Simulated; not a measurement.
# CdAg: a line through a two-coordinate scan

Aim: follow the energy of CdAg (Pm-3m, No. 221; 2 atoms in the cell) along one coordinate, volume per atom, with the other held at c/a of the conventional cell = 1.072.

Method: DFT PBE, scalar-relativistic, plane waves, PAW.

### 1 The structure to begin with

Symmetry: Pm-3m, No. 221, cubic system. Conventional cell: a = 3.388 Å, b = 3.388 Å, c = 3.388 Å, α = 90.00°, β = 90.00°, γ = 90.00°. Around Cd (site symmetry m-3m) lie 8 Ag at 2.93 Å. Ag (site symmetry m-3m) is surrounded by 8 Cd at 2.93 Å.

As a file:

```
Cd Ag
1.0
     3.38791    0.00000    0.00000
     0.00000    3.38791    0.00000
     0.00000    0.00000    3.38791
Cd Ag
1 1
Direct
  0.50000 0.50000 0.50000
  0.00000 0.00000 0.00000
```

This cell was relaxed beforehand with the same method: volume 19.44 Å³/atom, gap on the mesh none (metal).

### 2 Plan of the line

The energy is mapped over volume and the cell's shape.

- volume per atom: 7 values from 17.89 to 21.00 Å³
- c/a of the conventional cell: 9 values from 0.870 to 1.518

Nothing else is relaxed (symmetry fixes all fractional coordinates). Energies count from the relaxed crystal. Points are written as (first, second).

### 3 The run at (17.89 Å³, 1.072)

The input, input.yaml:

```yaml
crystal:
  lattice:
    - [3.2195783538, 0.0, 0.0]
    - [0.0, 3.2195783538, 0.0]
    - [0.0, 0.0, 3.4513879953]
  atoms:
    - { symbol: Cd, position: [0.5, 0.5, 0.5] }
    - { symbol: Ag, position: [0.0, 0.0, 0.0] }
basis:
  ecutwfc: 420
kpoints:
  mp_grid: { grid: [14, 14, 14] }
hamiltonian:
  xc: pbe
scf:
  occupations: { method: gaussian, width: 0.15 }
output:
  forces: true
  stress: true
  eigenvalues: true
```

On the command line:

```console
$ dft run input.yaml --threads 1 --pin off --max-ram 2048MiB --backend cpu --events-out ev --progress --plain --runs-dir out
```

Standard output (excerpt; [...] marks lines left out):

```text
Warning: RAYON_NUM_THREADS=1 ignored (pool sized by the plan → 1); use --threads N
[...]
Pseudopotentials: kind: paw
Pseudopotential: Cd, paw, valence charge 20, recommended cutoff 420 eV (normal), Cd.paw
Pseudopotential: Ag, paw, valence charge 19, recommended cutoff 420 eV (normal), Ag.paw
Functional definition: PBE
[...]
Crystal: 2 atoms, lattice volume = 35.776 Å³
Basis set: ecut = 420 eV, 699 PW (Γ), exchange–correlation on 48×48×48 points (8 copies of the dense FFT grid, shifted against one another)
Bands: 24, of which v1, the nominal top of the filled ones, is band 20 counted from 1 (19 counted from 0)
Symmetry: 16 space group operations
Space group: P4/mmm (ITA 123), of the structure as read, at distance tolerance 3.3e-5 Å
k-points: 288 of 2744
[...]
SCF iter   1: F=—  HF=-15845.070770 eV  |F-HF|=—  |Δ(HF+E_count)|=         —  Δρ=1.99e-3  dr2=1.62e-3  ethr=1.77e-3  ⟨swp⟩=5.0  Hψ=25735  notcnv=0
[...]
SCF iter   6: F=-15845.071106 eV  HF=-15845.071106 eV  |F-HF|=1.44e-8  |Δ(HF+E_count)|=   6.97e-9  Δρ=9.57e-6  dr2=2.43e-8  ethr=2.56e-10  ⟨swp⟩=4.8  Hψ=22177  notcnv=0
[...]
SCF converged after 6 iterations
Free energy (F): -15845.071106 eV
[...]
E sigma→0 (E₀):  -15845.069333 eV
Entropy (-TS):   -0.003546 eV (-1.773 meV/atom)
Fermi energy:    17.553249 eV
[...]
--- Forces (eV/Å), atoms counted from 1 ---
  atom   1  Cd     0.00000000     0.00000000     0.00000000
  atom   2  Ag    -0.00000000     0.00000000     0.00000000
[...]
--- Stress (GPa, compression-positive) ---
        7.709123       0.000000       0.000000
        0.000000       7.709123       0.000000
        0.000000       0.000000       7.811092
  P = ⅓ Tr σ = 7.7431 GPa (77.431 kbar)
--- Band table (eV; the first three rows and the last of 288) ---
  k-point 0: bands = ["-85.4478", "-75.0465", "-46.4969", "-46.4951", "-46.4951", "-38.5281", "-38.5071", "-38.5071", "7.9215", "7.9791", "8.4962", "8.6966", "8.6966", "8.8136", "12.1183", "12.2854", "13.1454", "13.1454", "13.2004", "21.3649", "23.2801", "23.2801", "26.6737", "28.8949"]
[...]
```

Wall time 15 s (1 thread of Arm Neoverse N1, shared host); peak memory 0.45 GiB.

Energy on the map's scale: 32.4 meV/atom.

### 4 The run at (18.41 Å³, 1.072)

input.yaml, as its differences from that of step 3:

```diff
@@ -2,5 +2,5 @@
   lattice:
-    - [3.2195783538, 0.0, 0.0]
-    - [0.0, 3.2195783538, 0.0]
-    - [0.0, 0.0, 3.4513879953]
+    - [3.2503605829, 0.0, 0.0]
+    - [0.0, 3.2503605829, 0.0]
+    - [0.0, 0.0, 3.4843865449]
   atoms:
```

On the command line:

```console
$ dft run input.yaml --threads 1 --pin off --max-ram 2048MiB --backend cpu --events-out ev --progress --plain --runs-dir out
```

Standard output:

```text
[... 31 lines left out ...]
SCF 1 converged in 6 iterations: F = -15845.110870 eV  dr2 = 1.81e-8
SCF converged after 6 iterations
Free energy (F): -15845.110870 eV
Harris-Foulkes:  -15845.110870 eV  (|F-HF|=9.49e-9)
Internal energy: -15845.107242 eV  (E = F + TS)
E sigma→0 (E₀):  -15845.109056 eV
Entropy (-TS):   -0.003628 eV (-1.814 meV/atom)
Fermi energy:    16.926282 eV
--- Per-component energies (eV) ---
  E_band       = -600.399026
  E_kinetic    = 1032.610494
  E_local      = -4964.614870  (includes V_loc(G=0)·N_el)
  E_nonlocal   = 111.758120
  E_hartree    = 2313.419594
  E_xc         = -362.773269
  E_vxc        = -458.168456  (∫ρ·V_xc dr)
  E_paw        = -7983.560070  (= ΣΔE_a)
  E_vpaw       = -948.815236  (= ΣTr[D̂ρ^β])
  E_aug_tail   = 0.000329  (compensation charges beyond the density's cutoff)
  E_ewald      = -5991.947570
  E_smearing   = -0.003628  (= −TS)
  E_closure    = -0.000000  (closes the sum)
  Σ components = -15845.110870   (vs F -15845.110870, Δ=0.00e0)
--- Forces (eV/Å), atoms counted from 1 ---
  atom   1  Cd     0.00000000    -0.00000000     0.00000000
  atom   2  Ag    -0.00000000     0.00000000     0.00000000
  max |Σ_I F_I| component: 1.22e-29 eV/Å
--- Stress (GPa, compression-positive) ---
        4.610822       0.000000       0.000000
        0.000000       4.610822       0.000000
        0.000000       0.000000       4.719787
  P = ⅓ Tr σ = 4.6471 GPa (46.471 kbar)
--- Band table (eV; the first three rows and the last of 288) ---
  k-point 0: bands = ["-86.0235", "-75.5901", "-47.0723", "-47.0709", "-47.0709", "-39.0713", "-39.0516", "-39.0516", "7.4114", "7.4702", "8.0891", "8.1337", "8.1337", "8.2412", "11.5934", "11.7481", "12.5711", "12.5711", "12.6268", "20.7041", "22.5818", "22.5818", "25.7568", "27.9925"]
  k-point 1: bands = ["-86.0235", "-75.5901", "-47.0725", "-47.0709", "-47.0709", "-39.0717", "-39.0516", "-39.0516", "7.4203", "7.4905", "8.1316", "8.1316", "8.1634", "8.2456", "11.5823", "11.7551", "12.5401", "12.5401", "12.6202", "20.1262", "22.7085", "22.7085", "26.4219", "28.0055"]
  k-point 2: bands = ["-86.0235", "-75.5901", "-47.0730", "-47.0708", "-47.0708", "-39.0729", "-39.0515", "-39.0515", "7.4453", "7.5464", "8.1257", "8.1257", "8.2579", "8.3862", "11.5510", "11.7745", "12.4554", "12.4554", "12.6015", "18.8934", "23.0799", "23.0799", "27.7018", "28.2680"]
  k-point 287: bands = ["-86.0224", "-75.5881", "-47.0809", "-47.0809", "-47.0746", "-39.0764", "-39.0697", "-39.0697", "7.6233", "7.7035", "7.7035", "8.5148", "8.6258", "11.0554", "11.1391", "11.1391", "12.7645", "12.9522", "19.3832", "20.9925", "20.9925", "21.0163", "21.0163", "21.2798"]
```

Wall time 15 s (1 thread of Arm Neoverse N1, shared host); peak memory 0.45 GiB.

Energy on the map's scale: 12.5 meV/atom.

### 5 Point (18.93 Å³, 1.072)

input.yaml, as its differences from that of step 4:

```diff
@@ -2,5 +2,5 @@
   lattice:
-    - [3.2503605829, 0.0, 0.0]
-    - [0.0, 3.2503605829, 0.0]
-    - [0.0, 0.0, 3.4843865449]
+    - [3.2806283442, 0.0, 0.0]
+    - [0.0, 3.2806283442, 0.0]
+    - [0.0, 0.0, 3.516833585]
   atoms:
```

On the command line:

```console
$ dft run input.yaml --threads 1 --pin off --max-ram 2048MiB --backend cpu --events-out ev --progress --plain --runs-dir out
```

Standard output (excerpt; [...] marks lines left out):

```text
Warning: RAYON_NUM_THREADS=1 ignored (pool sized by the plan → 1); use --threads N
[...]
[... 4 set-up lines as earlier in the session ...]
[...]
Crystal: 2 atoms, lattice volume = 37.850 Å³
Basis set: ecut = 420 eV, 755 PW (Γ), exchange–correlation on 48×48×48 points (8 copies of the dense FFT grid, shifted against one another)
Bands: 24, of which v1, the nominal top of the filled ones, is band 20 counted from 1 (19 counted from 0)
[... 1 set-up line as earlier in the session ...]
Space group: P4/mmm (ITA 123), of the structure as read, at distance tolerance 3.4e-5 Å
k-points: 288 of 2744
[...]
SCF iter   1: F=—  HF=-15845.131938 eV  |F-HF|=—  |Δ(HF+E_count)|=         —  Δρ=1.71e-3  dr2=1.32e-3  ethr=1.77e-3  ⟨swp⟩=5.1  Hψ=25711  notcnv=0
[...]
SCF iter   6: F=-15845.132323 eV  HF=-15845.132323 eV  |F-HF|=4.60e-9  |Δ(HF+E_count)|=   2.86e-9  Δρ=6.83e-6  dr2=1.21e-8  ethr=2.56e-10  ⟨swp⟩=4.8  Hψ=21521  notcnv=0
[...]
SCF converged after 6 iterations
Free energy (F): -15845.132323 eV
[...]
E sigma→0 (E₀):  -15845.130439 eV
Entropy (-TS):   -0.003767 eV (-1.884 meV/atom)
Fermi energy:    16.333290 eV
[...]
--- Forces (eV/Å), atoms counted from 1 ---
  atom   1  Cd     0.00000000     0.00000000     0.00000000
  atom   2  Ag    -0.00000000     0.00000000     0.00000000
[...]
--- Stress (GPa, compression-positive) ---
        2.010296       0.000000       0.000000
        0.000000       2.010296       0.000000
        0.000000       0.000000       2.128834
  P = ⅓ Tr σ = 2.0498 GPa (20.498 kbar)
--- Band table (eV; the first three rows and the last of 288) ---
  k-point 0: bands = ["-86.5698", "-76.1041", "-47.6184", "-47.6174", "-47.6174", "-39.5849", "-39.5665", "-39.5665", "6.9243", "6.9837", "7.5982", "7.5982", "7.6973", "7.7054", "11.0975", "11.2410", "12.0288", "12.0288", "12.0849", "20.0788", "21.9200", "21.9200", "24.8835", "27.1445"]
[...]
```

Run time: 15 s. Hardware: 1 thread of Arm Neoverse N1, shared host; peak memory 0.46 GiB.

On the map this point reads 1.8 meV/atom.

### 6 Grid point (19.44 Å³, 1.072)

input.yaml, as its differences from that of step 5:

```diff
@@ -2,5 +2,5 @@
   lattice:
-    - [3.2806283442, 0.0, 0.0]
-    - [0.0, 3.2806283442, 0.0]
-    - [0.0, 0.0, 3.516833585]
+    - [3.3102925143, 0.0, 0.0]
+    - [0.0, 3.3102925143, 0.0]
+    - [0.0, 0.0, 3.5486335753]
   atoms:
```

On the command line:

```console
$ dft run input.yaml --threads 1 --pin off --max-ram 2048MiB --backend cpu --events-out ev --progress --plain --runs-dir out
```

Standard output (excerpt; [...] marks lines left out):

```text
[...]
SCF converged after 6 iterations
Free energy (F): -15845.138363 eV
[...]
E sigma→0 (E₀):  -15845.136381 eV
Entropy (-TS):   -0.003965 eV (-1.982 meV/atom)
Fermi energy:    15.773549 eV
[...]
--- Forces (eV/Å), atoms counted from 1 ---
  atom   1  Cd     0.00000000    -0.00000000     0.00000000
  atom   2  Ag    -0.00000000    -0.00000000     0.00000000
[...]
--- Stress (GPa, compression-positive) ---
       -0.161478       0.000000       0.000000
        0.000000      -0.161478       0.000000
        0.000000       0.000000      -0.030069
  P = ⅓ Tr σ = -0.1177 GPa (-1.177 kbar)
--- Band table (eV; the first three rows and the last of 288) ---
  k-point 0: bands = ["-87.0869", "-76.5888", "-48.1355", "-48.1347", "-48.1347", "-40.0695", "-40.0522", "-40.0522", "6.4604", "6.5199", "7.0903", "7.0903", "7.1816", "7.3443", "10.6299", "10.7635", "11.5180", "11.5180", "11.5742", "19.4884", "21.2945", "21.2945", "24.0539", "26.3492"]
[...]
```

Wall time 15 s (1 thread of Arm Neoverse N1, shared host); peak memory 0.46 GiB.

On the map this point reads −1.2 meV/atom.

### 7 Grid point (19.96 Å³, 1.072)

input.yaml, as its differences from that of step 6:

```diff
@@ -2,5 +2,5 @@
   lattice:
-    - [3.3102925143, 0.0, 0.0]
-    - [0.0, 3.3102925143, 0.0]
-    - [0.0, 0.0, 3.5486335753]
+    - [3.3394869744, 0.0, 0.0]
+    - [0.0, 3.3394869744, 0.0]
+    - [0.0, 0.0, 3.5799300366]
   atoms:
```

On the command line:

```console
$ dft run input.yaml --threads 1 --pin off --max-ram 2048MiB --backend cpu --events-out ev --progress --plain --runs-dir out
```

Standard output (excerpt; [...] marks lines left out):

```text
Warning: RAYON_NUM_THREADS=1 ignored (pool sized by the plan → 1); use --threads N
[...]
[... 4 set-up lines as earlier in the session ...]
[...]
Crystal: 2 atoms, lattice volume = 39.924 Å³
Basis set: ecut = 420 eV, 779 PW (Γ), exchange–correlation on 48×48×48 points (8 copies of the dense FFT grid, shifted against one another)
Bands: 24, of which v1, the nominal top of the filled ones, is band 20 counted from 1 (19 counted from 0)
[... 2 set-up lines as earlier in the session ...]
k-points: 288 of 2744
[...]
SCF iter   1: F=—  HF=-15845.131144 eV  |F-HF|=—  |Δ(HF+E_count)|=         —  Δρ=1.41e-3  dr2=1.02e-3  ethr=1.77e-3  ⟨swp⟩=5.1  Hψ=25820  notcnv=0
[...]
SCF iter   6: F=-15845.131559 eV  HF=-15845.131559 eV  |F-HF|=7.04e-10  |Δ(HF+E_count)|=  9.70e-10  Δρ=3.85e-6  dr2=5.57e-9  ethr=2.56e-10  ⟨swp⟩=5.0  Hψ=22424  notcnv=0
[...]
SCF converged after 6 iterations
Free energy (F): -15845.131559 eV
[...]
E sigma→0 (E₀):  -15845.129450 eV
Entropy (-TS):   -0.004217 eV (-2.109 meV/atom)
Fermi energy:    15.242503 eV
[...]
--- Forces (eV/Å), atoms counted from 1 ---
  atom   1  Cd     0.00000000     0.00000000     0.00000000
  atom   2  Ag     0.00000000     0.00000000     0.00000000
[...]
--- Stress (GPa, compression-positive) ---
       -1.978223       0.000000       0.000000
        0.000000      -1.978223       0.000000
        0.000000       0.000000      -1.831193
  P = ⅓ Tr σ = -1.9292 GPa (-19.292 kbar)
--- Band table (eV; the first three rows and the last of 288) ---
  k-point 0: bands = ["-87.5787", "-77.0482", "-48.6274", "-48.6269", "-48.6269", "-40.5290", "-40.5128", "-40.5128", "6.0166", "6.0759", "6.6060", "6.6060", "6.6904", "7.0027", "10.1868", "10.3114", "11.0341", "11.0341", "11.0902", "18.9279", "20.7001", "20.7001", "23.2623", "25.5990"]
[...]
```

It took 16 s on 1 thread of Arm Neoverse N1, shared host; peak memory 0.47 GiB.

That is 2.2 meV/atom from the zero.

### 8 The run at (21.00 Å³, 1.072)

input.yaml, as its differences from that of step 7:

```diff
@@ -2,5 +2,5 @@
   lattice:
-    - [3.3394869744, 0.0, 0.0]
-    - [0.0, 3.3394869744, 0.0]
-    - [0.0, 0.0, 3.5799300366]
+    - [3.3962869828, 0.0, 0.0]
+    - [0.0, 3.3962869828, 0.0]
+    - [0.0, 0.0, 3.6408196456]
   atoms:
@@ -20 +20,5 @@
   eigenvalues: true
+  write_density: true
+  write_potential: true
+  elf: true
+  volumetric_format: npy
```

On the command line:

```console
$ dft run input.yaml --threads 1 --pin off --max-ram 2048MiB --backend cpu --events-out ev --progress --plain --runs-dir out
```

Standard output (excerpt; [...] marks lines left out):

```text
Warning: RAYON_NUM_THREADS=1 ignored (pool sized by the plan → 1); use --threads N
[...]
[... 4 set-up lines as earlier in the session ...]
[...]
Crystal: 2 atoms, lattice volume = 41.996 Å³
Basis set: ecut = 420 eV, 809 PW (Γ), exchange–correlation on 48×48×50 points (8 copies of the dense FFT grid, shifted against one another)
Bands: 24, of which v1, the nominal top of the filled ones, is band 20 counted from 1 (19 counted from 0)
[... 1 set-up line as earlier in the session ...]
Space group: P4/mmm (ITA 123), of the structure as read, at distance tolerance 3.5e-5 Å
k-points: 288 of 2744
[...]
SCF iter   1: F=—  HF=-15845.087287 eV  |F-HF|=—  |Δ(HF+E_count)|=         —  Δρ=1.20e-3  dr2=8.50e-4  ethr=1.77e-3  ⟨swp⟩=5.2  Hψ=25940  notcnv=0
[...]
SCF iter   6: F=-15845.087735 eV  HF=-15845.087735 eV  |F-HF|=1.97e-8  |Δ(HF+E_count)|=   9.46e-9  Δρ=8.93e-6  dr2=2.91e-8  ethr=2.56e-10  ⟨swp⟩=8.2  Hψ=38252  notcnv=0
[...]
SCF converged after 6 iterations
Free energy (F): -15845.087735 eV
[...]
E sigma→0 (E₀):  -15845.085318 eV
Entropy (-TS):   -0.004834 eV (-2.417 meV/atom)
Fermi energy:    14.262941 eV
[...]
--- Forces (eV/Å), atoms counted from 1 ---
  atom   1  Cd     0.00000000     0.00000000     0.00000000
  atom   2  Ag     0.00000000     0.00000000     0.00000000
[...]
--- Stress (GPa, compression-positive) ---
       -4.737612       0.000000       0.000000
        0.000000      -4.737612       0.000000
        0.000000       0.000000      -4.556916
  P = ⅓ Tr σ = -4.6774 GPa (-46.774 kbar)
--- Band table (eV; the first three rows and the last of 288) ---
  k-point 0: bands = ["-88.4895", "-77.8952", "-49.5386", "-49.5384", "-49.5384", "-41.3765", "-41.3623", "-41.3623", "5.1882", "5.2463", "5.7066", "5.7066", "5.7790", "6.3750", "9.3700", "9.4791", "10.1433", "10.1433", "10.1984", "17.8931", "19.6007", "19.6007", "21.7904", "24.2256"]
[...]
```

Run time: 25 s. Hardware: 1 thread of Arm Neoverse N1, shared host; peak memory 0.46 GiB.

Density in the ac plane at y = 0.000 (fractional), which holds Ag.

Ten even steps from ' ' (0.09 e/Å³) to '@' (21.11 e/Å³):
```
%%##**==::..                      ..::==**##
**++==::..                          ..::==++
----::..                              ..::--
......                                  ....
                                            
                                            
                                            
                                            
                                            
                                            
                                            
                                            
                                            
                                            
                                            
......                                  ....
----::..                              ..::--
**++==::..                          ..::==++
%%##**==::..                      ..::==**##
@@%%##==::..                      ..::==##%%
```
Columns run along a and rows up along c, over one cell in 22 and 20 even steps from the bottom left corner. Atoms in the plane (fractional): Ag at (0.00, 0.00).

ELF in the same plane.

Ten even steps from '0' (0.16) to '9' (0.87):
```
9876532000000000235678
7765431000000000134567
6554321000000000123455
4432110000000000011234
2211000000000000000112
0000000000000000000000
0000000000000000000000
0000000000000000000000
0000000000000000000000
0000000000000000000000
0000000000000000000000
0000000000000000000000
0000000000000000000000
0000000000000000000000
2211000000000000000112
4432110000000000011234
6554321000000000123455
7765431000000000134567
9876532000000000235678
9986542100000001245689
```
Columns run along a and rows up along c, over one cell in 22 and 20 even steps from the bottom left corner. Atoms in the plane (fractional): Ag at (0.00, 0.00).

Both are smooth PAW fields of the valence electrons: close to the nuclei they are not physical.

That is 24.1 meV/atom from the zero.

### 9 What came out

| volume per atom (Å³) | step | energy (meV/atom) | slope (meV/atom per Å³) | pressure (GPa) |
| --- | --- | --- | --- | --- |
| 17.89 | 3 | 32.4 | −48 | 7.7 |
| 18.41 | 4 | 12.5 | −29 | 4.6 |
| 18.93 | 5 | 1.8 | −13 | 2.0 |
| 19.44 | 6 | −1.2 | 1 | −0.1 |
| 19.96 | 7 | 2.2 | 12 | −1.9 |
| 20.48 | – | 10.9 | 21 | −3.4 |
| 21.00 | 8 | 24.1 | 29 | −4.7 |

Energies count from the relaxed crystal. Rows without a step come from runs not printed here or follow by symmetry. Slopes come from the forces and the stress, not from differences of energies.

What this shows: Along the line the energy is lowest at 19.44 Å³, −1.2 meV/atom from the zero. Energies and slopes round the minimum, fitted together, put the minimum at 19.412 Å³, with a curvature of about 24 meV/atom per (Å³)². V·d²E/dV² there is about 75 GPa, a bulk modulus under this line's constraint. The highest point, at 17.89 Å³, lies 33.6 meV/atom above the lowest. This is one cut through a surface in two coordinates; it holds the map's lowest point.
